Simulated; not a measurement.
**NaTiO2: how the settings move a single-point run**

Question: which choices in the input matter for NaTiO2?

Method: reference: DFT, LDA, all-electron LAPW, scalar-relativistic.

## (1) Starting point

Symmetry: R-3m, No. 166, trigonal system. The conventional cell has a = 2.854 Å, b = 2.854 Å, c = 15.343 Å, α = 90.00°, β = 90.00°, γ = 120.00°. Around Na (site symmetry -3m) lie 6 O at 2.22 Å. Ti (site symmetry -3m) has 6 O at 1.96 Å as nearest neighbours. O (site symmetry 3m) has 3 Ti at 1.96 Å and 3 Na at 2.22 Å as nearest neighbours.

As a file:

```xyz
4
Lattice="1.4271 0.8240 5.1143 -1.4271 0.8240 5.1143 0.0000 -1.6479 5.1143" Properties=species:S:1:pos:R:3 pbc="T T T"
Na    0.0000    0.0000    0.0000
Ti    0.0000    0.0000    7.6715
O     0.0000    0.0000   11.7191
O     0.0000    0.0000    3.6240
```

## (2) Reference

File input.yaml:

```yaml
crystal:
  lattice:
    - [1.427146227, 0.8239632583, 5.1143443036]
    - [-1.427146227, 0.8239632583, 5.1143443036]
    - [0.0, -1.6479265167, 5.1143443036]
  atoms:
    - { symbol: Na, position: [0.0, 0.0, 0.0] }
    - { symbol: Ti, position: [0.5, 0.5, 0.5] }
    - { symbol: O, position: [0.76380361, 0.76380361, 0.76380361] }
    - { symbol: O, position: [0.23619639, 0.23619639, 0.23619639] }
kpoints:
  mp_grid: { grid: [10, 10, 10] }
scf:
  occupations: { method: fermi_dirac, width: 0.03 }
hamiltonian:
  xc: lda
  pseudopotentials: { kind: all_electron, lapw: { basis_error: 0.001 } }
output:
  forces: true
  stress: true
  eigenvalues: false
```

Started as:

```
> dft run input.yaml --threads 2 --pin off --max-ram 6144MiB --backend cpu --events-out ev --progress --plain --runs-dir out
```

The main lines of its log:

```text
[...]
Basis set: ecut = 407.645207491017 eV, 677 PW (Γ), FFT grids on a1−a3, a2−a3, a3, exchange–correlation at level 2
[...]
k-points: 116 of 1000
[...]
SCF iter   1: F=—  HF=-31665.655896 eV  |F-HF|=—  |Δ(HF+E_count)|=         —  Δρ=1.33e-1  dr2=6.74e0  ethr=1.50e-2  ⟨swp⟩=2.0  Hψ=20901  notcnv=0
preconditioner: auto → Kerker (q_TF=auto, 2.831 Å⁻¹)  [metal: Δε(μ)=0.009 eV  Ē_g=16.888 eV  σ=0.030 eV  W_gap=0.07  n_scr=16 (ndim 8)  ℏωp=29.6 eV  f_vac=0.000  D(μ)=2.52/eV (n_scr^D=28)]
SCF iter   2: F=—  HF=-31662.635874 eV  |F-HF|=—  |Δ(HF+E_count)|=    3.02e0  Δρ=3.39e-2  dr2=9.98e-1  ethr=1.50e-2  ⟨swp⟩=3.0  Hψ=9866  notcnv=0
[...]
SCF iter  10: F=—  HF=-31661.982151 eV  |F-HF|=—  |Δ(HF+E_count)|=   3.62e-5  Δρ=6.92e-5  dr2=2.28e-6  ethr=2.34e-7  ⟨swp⟩=2.5  Hψ=9686  notcnv=0
SCF iter  11: F=-31661.982150 eV  HF=-31661.982150 eV  |F-HF|=5.64e-8  |Δ(HF+E_count)|=   6.68e-7  Δρ=1.27e-5  dr2=6.90e-8  ethr=5.07e-9  ⟨swp⟩=2.3  Hψ=9656  notcnv=0
[...]
SCF converged after 11 iterations
Free energy (F): -31661.982150 eV
[...]
E sigma→0 (E₀):  -31661.979498 eV
[...]
Fermi energy:    14.167255 eV
[...]
  P = ⅓ Tr σ = 24.6013 GPa (246.013 kbar)
[...]
```

Run time: 17 s. Hardware: 2 threads of AMD EPYC 9R14 (Zen 4), shared host; peak memory 0.85 GiB.

## (3) Changing settings: mp_grid.grid [8, 8, 8], mp_grid.shift [0.5, 0.5, 0.5]

input.yaml: that of step 2 with these lines changed.

```diff
@@ -11,3 +11,3 @@
 kpoints:
-  mp_grid: { grid: [10, 10, 10] }
+  mp_grid: { grid: [8, 8, 8], shift: [0.5, 0.5, 0.5] }
 scf:
```

Started as:

```
> dft run input.yaml --threads 2 --pin off --max-ram 6144MiB --backend cpu --events-out ev --progress --plain --runs-dir out
```

The log of the run:

```text
settings of this run that can trade accuracy for cost: output.eigenvalues: false. Do not mix this run's numbers with those of runs without the same settings; the input reference describes each key
LAPW: plane waves up to 10.344 Å⁻¹, error target 1.0e-3 eV per atom; small_component_spin mean_spin; O in spheres of 0.908 Å, 8 of its electrons in bands, Dirac shells []; Na in spheres of 1.055 Å, 9 of its electrons in bands, Dirac shells []; Ti in spheres of 1.055 Å, 20 of its electrons in bands, Dirac shells []
Engine: dft
Pseudopotentials: kind: all_electron
Pseudopotential: Na, LAPW, valence charge 9, Koelling and Harmon's equation, gaussian nucleus
Pseudopotential: Ti, LAPW, valence charge 20, Koelling and Harmon's equation, gaussian nucleus
Pseudopotential: O, LAPW, valence charge 8, Koelling and Harmon's equation, gaussian nucleus
Functional definition: SPW92
  exchange = slater_x
  correlation = pw_c
Crystal: 4 atoms, lattice volume = 36.084 Å³
Basis set: ecut = 407.645207491017 eV, 677 PW (Γ), FFT grids on a1−a3, a2−a3, a3, exchange–correlation at level 2
Bands: 27, of which v1, the nominal top of the filled ones, is band 23 counted from 1 (22 counted from 0)
Symmetry: 12 space group operations
Space group: R-3m (ITA 166), of the structure as read, at distance tolerance 3.3e-5 Å
k-points: 60 of 512
Non-local potential: Na, projectors of the file, none
Non-local potential: Ti, projectors of the file, none
Non-local potential: O, projectors of the file, none
Initial density: superposition of atomic densities (chi_scale 0.1, normalization cell, long waves kept (reshape's long-wave potential 0.06 eV rms))
Initial wavefunctions: plane waves of lowest kinetic energy (no species holds an atomic orbital)
Functional: x = slater, c = lda
iter 1 solved again at ethr=1.50e-2 eV; its pass at ethr=1.00e-1 eV (dr2=6.75e0 eV) is discarded
SCF iter   1: F=—  HF=-31665.667675 eV  |F-HF|=—  |Δ(HF+E_count)|=         —  Δρ=1.33e-1  dr2=6.75e0  ethr=1.50e-2  ⟨swp⟩=2.0  Hψ=10796  notcnv=0
preconditioner: auto → Kerker (q_TF=auto, 2.831 Å⁻¹)  [metal: Δε(μ)=0.036 eV  Ē_g=16.870 eV  σ=0.030 eV  W_gap=0.27  n_scr=16 (ndim 8)  ℏωp=29.6 eV  f_vac=0.000  D(μ)=1.97/eV (n_scr^D=22)]
SCF iter   2: F=—  HF=-31662.638514 eV  |F-HF|=—  |Δ(HF+E_count)|=    3.03e0  Δρ=3.39e-2  dr2=9.91e-1  ethr=1.50e-2  ⟨swp⟩=3.0  Hψ=5103  notcnv=0
SCF iter   3: F=—  HF=-31662.253272 eV  |F-HF|=—  |Δ(HF+E_count)|=   3.85e-1  Δρ=3.90e-2  dr2=8.05e-1  ethr=2.20e-3  ⟨swp⟩=2.8  Hψ=5341  notcnv=0
SCF iter   4: F=—  HF=-31662.104836 eV  |F-HF|=—  |Δ(HF+E_count)|=         —  Δρ=1.45e-2  dr2=2.70e-1  ethr=1.79e-3  ⟨swp⟩=2.1  Hψ=4974  notcnv=0
the basis was enlarged: its passes take 71.3 KiB over the memory plan, 2 of 2 planned eigensolver slots
SCF iter   5: F=—  HF=-31662.028705 eV  |F-HF|=—  |Δ(HF+E_count)|=   7.61e-2  Δρ=1.29e-2  dr2=1.28e-1  ethr=5.99e-4  ⟨swp⟩=2.0  Hψ=5194  notcnv=0
iter 6 solved again at ethr=2.73e-5 eV; its pass at ethr=2.85e-4 eV (dr2=1.23e-2 eV) is discarded
SCF iter   6: F=—  HF=-31661.993605 eV  |F-HF|=—  |Δ(HF+E_count)|=   3.51e-2  Δρ=3.82e-3  dr2=1.22e-2  ethr=2.73e-5  ⟨swp⟩=2.0  Hψ=8420  notcnv=0
SCF iter   7: F=—  HF=-31661.988269 eV  |F-HF|=—  |Δ(HF+E_count)|=   5.34e-3  Δρ=1.18e-3  dr2=1.77e-3  ethr=2.71e-5  ⟨swp⟩=2.8  Hψ=5237  notcnv=0
SCF iter   8: F=—  HF=-31661.987437 eV  |F-HF|=—  |Δ(HF+E_count)|=   8.32e-4  Δρ=1.04e-3  dr2=6.51e-4  ethr=3.94e-6  ⟨swp⟩=3.0  Hψ=5109  notcnv=0
SCF iter   9: F=—  HF=-31661.987254 eV  |F-HF|=—  |Δ(HF+E_count)|=   1.83e-4  Δρ=4.43e-4  dr2=1.12e-4  ethr=1.45e-6  ⟨swp⟩=2.0  Hψ=4974  notcnv=0
SCF iter  10: F=—  HF=-31661.987215 eV  |F-HF|=—  |Δ(HF+E_count)|=   3.85e-5  Δρ=7.02e-5  dr2=2.38e-6  ethr=2.48e-7  ⟨swp⟩=2.5  Hψ=5008  notcnv=0
SCF iter  11: F=-31661.987214 eV  HF=-31661.987214 eV  |F-HF|=5.83e-8  |Δ(HF+E_count)|=   7.04e-7  Δρ=1.30e-5  dr2=7.23e-8  ethr=5.30e-9  ⟨swp⟩=2.3  Hψ=4991  notcnv=0
SCF 1 converged in 11 iterations: F = -31661.987214 eV  dr2 = 7.23e-8
SCF converged after 11 iterations
Free energy (F): -31661.987214 eV
Harris-Foulkes:  -31661.987214 eV  (|F-HF|=5.83e-8)
Internal energy: -31661.983339 eV  (E = F + TS)
E sigma→0 (E₀):  -31661.985277 eV
Entropy (-TS):   -0.003876 eV (-0.969 meV/atom)
Fermi energy:    14.108370 eV
--- Per-component energies (eV) ---
  E_band       = -5801.782821
  E_kinetic    = 31872.071868
  E_xc         = -1916.568056
  E_electrostatic = -61617.487151  (all electrons and nuclei)
  E_smearing   = -0.003876  (= −TS)
  E_closure    = 0.000000  (closes the sum)
  E_atoms      = -31631.358110  (free atoms, spherical and without spin; not in F)
  Σ components = -31661.987214   (vs F -31661.987214, Δ=0.00e0)
  Basis errors (estimates in eV, not in F): energy 3.0e-4 per atom: plane waves 2.6e-4 (1.5e-4 summed), levels above the bands 3.2e-54, relativity 9.3e-9, radial functions 4.0e-5, core shells 1.9e-10; eigenvalues (radial functions only) 1.9e-6; not estimated: angular momenta, meshes, grids; target (lapw.basis_error) 1.0e-3; muffin-tin radii O 0.908 Å, Na 1.055 Å, Ti 1.055 Å
--- Forces (eV/Å), atoms counted from 1 ---
  atom   1  Na     0.00000000     0.00000000     0.00000000
  atom   2  Ti     0.00000000     0.00000000     0.00000000
  atom   3  O      0.00000000     0.00000000    -1.67558736
  atom   4  O      0.00000000    -0.00000000     1.67558736
  max |Σ_I F_I| component: 4.63e-18 eV/Å
--- Stress (GPa, compression-positive) ---
       22.297836       0.000000       0.000000
        0.000000      22.297836      -0.000000
        0.000000      -0.000000      29.027364
  P = ⅓ Tr σ = 24.5410 GPa (245.410 kbar)
settings of this run that can trade accuracy for cost: output.eigenvalues: false. Do not mix this run's numbers with those of runs without the same settings; the input reference describes each key
```

It took 10 s on 2 threads of AMD EPYC 9R14 (Zen 4), shared host; peak memory 0.59 GiB.

Changing the k-point mesh moves the energy by -1.3 meV/atom. The energy is not variational in the mesh, so the sign tells nothing. Cost: 10 s against 17 s.

## (4) All runs together

```
                                                     run     ending  energy change  pressure (GPa)  gap (eV)  force (eV/Å)  cycles  time
                                               reference  converged              0            24.6      0.00          1.66      11  17 s
1: mp_grid.grid [8, 8, 8], mp_grid.shift [0.5, 0.5, 0.5]  converged  -1.3 meV/atom            24.5      0.00          1.68      11  10 s
```

Residual by cycle in the longest SCF loop of each run; runs are numbered as in the table. The quantity is the density residual dr2, in eV.

```
cycle  reference    run 1
    1       6.74     6.75
    2      0.998    0.991
    3      0.807    0.805
    4      0.271     0.27
    5      0.127    0.128
    6     0.0121   0.0122
    7    0.00163  0.00177
    8     6.2e-4   6.5e-4
    9     1.1e-4   1.1e-4
   10     2.3e-6   2.4e-6
   11     6.9e-8   7.2e-8
```

Changing the k-point mesh moves the energy by -1.3 meV/atom. Sampling errors of the energy have no fixed sign. Cost: 10 s against 17 s. The structure is not at rest: the sound run finds 25 GPa, so these are no properties of the relaxed crystal. The reference leaves spin out although Ti can carry a moment, so its state need not be the lowest.
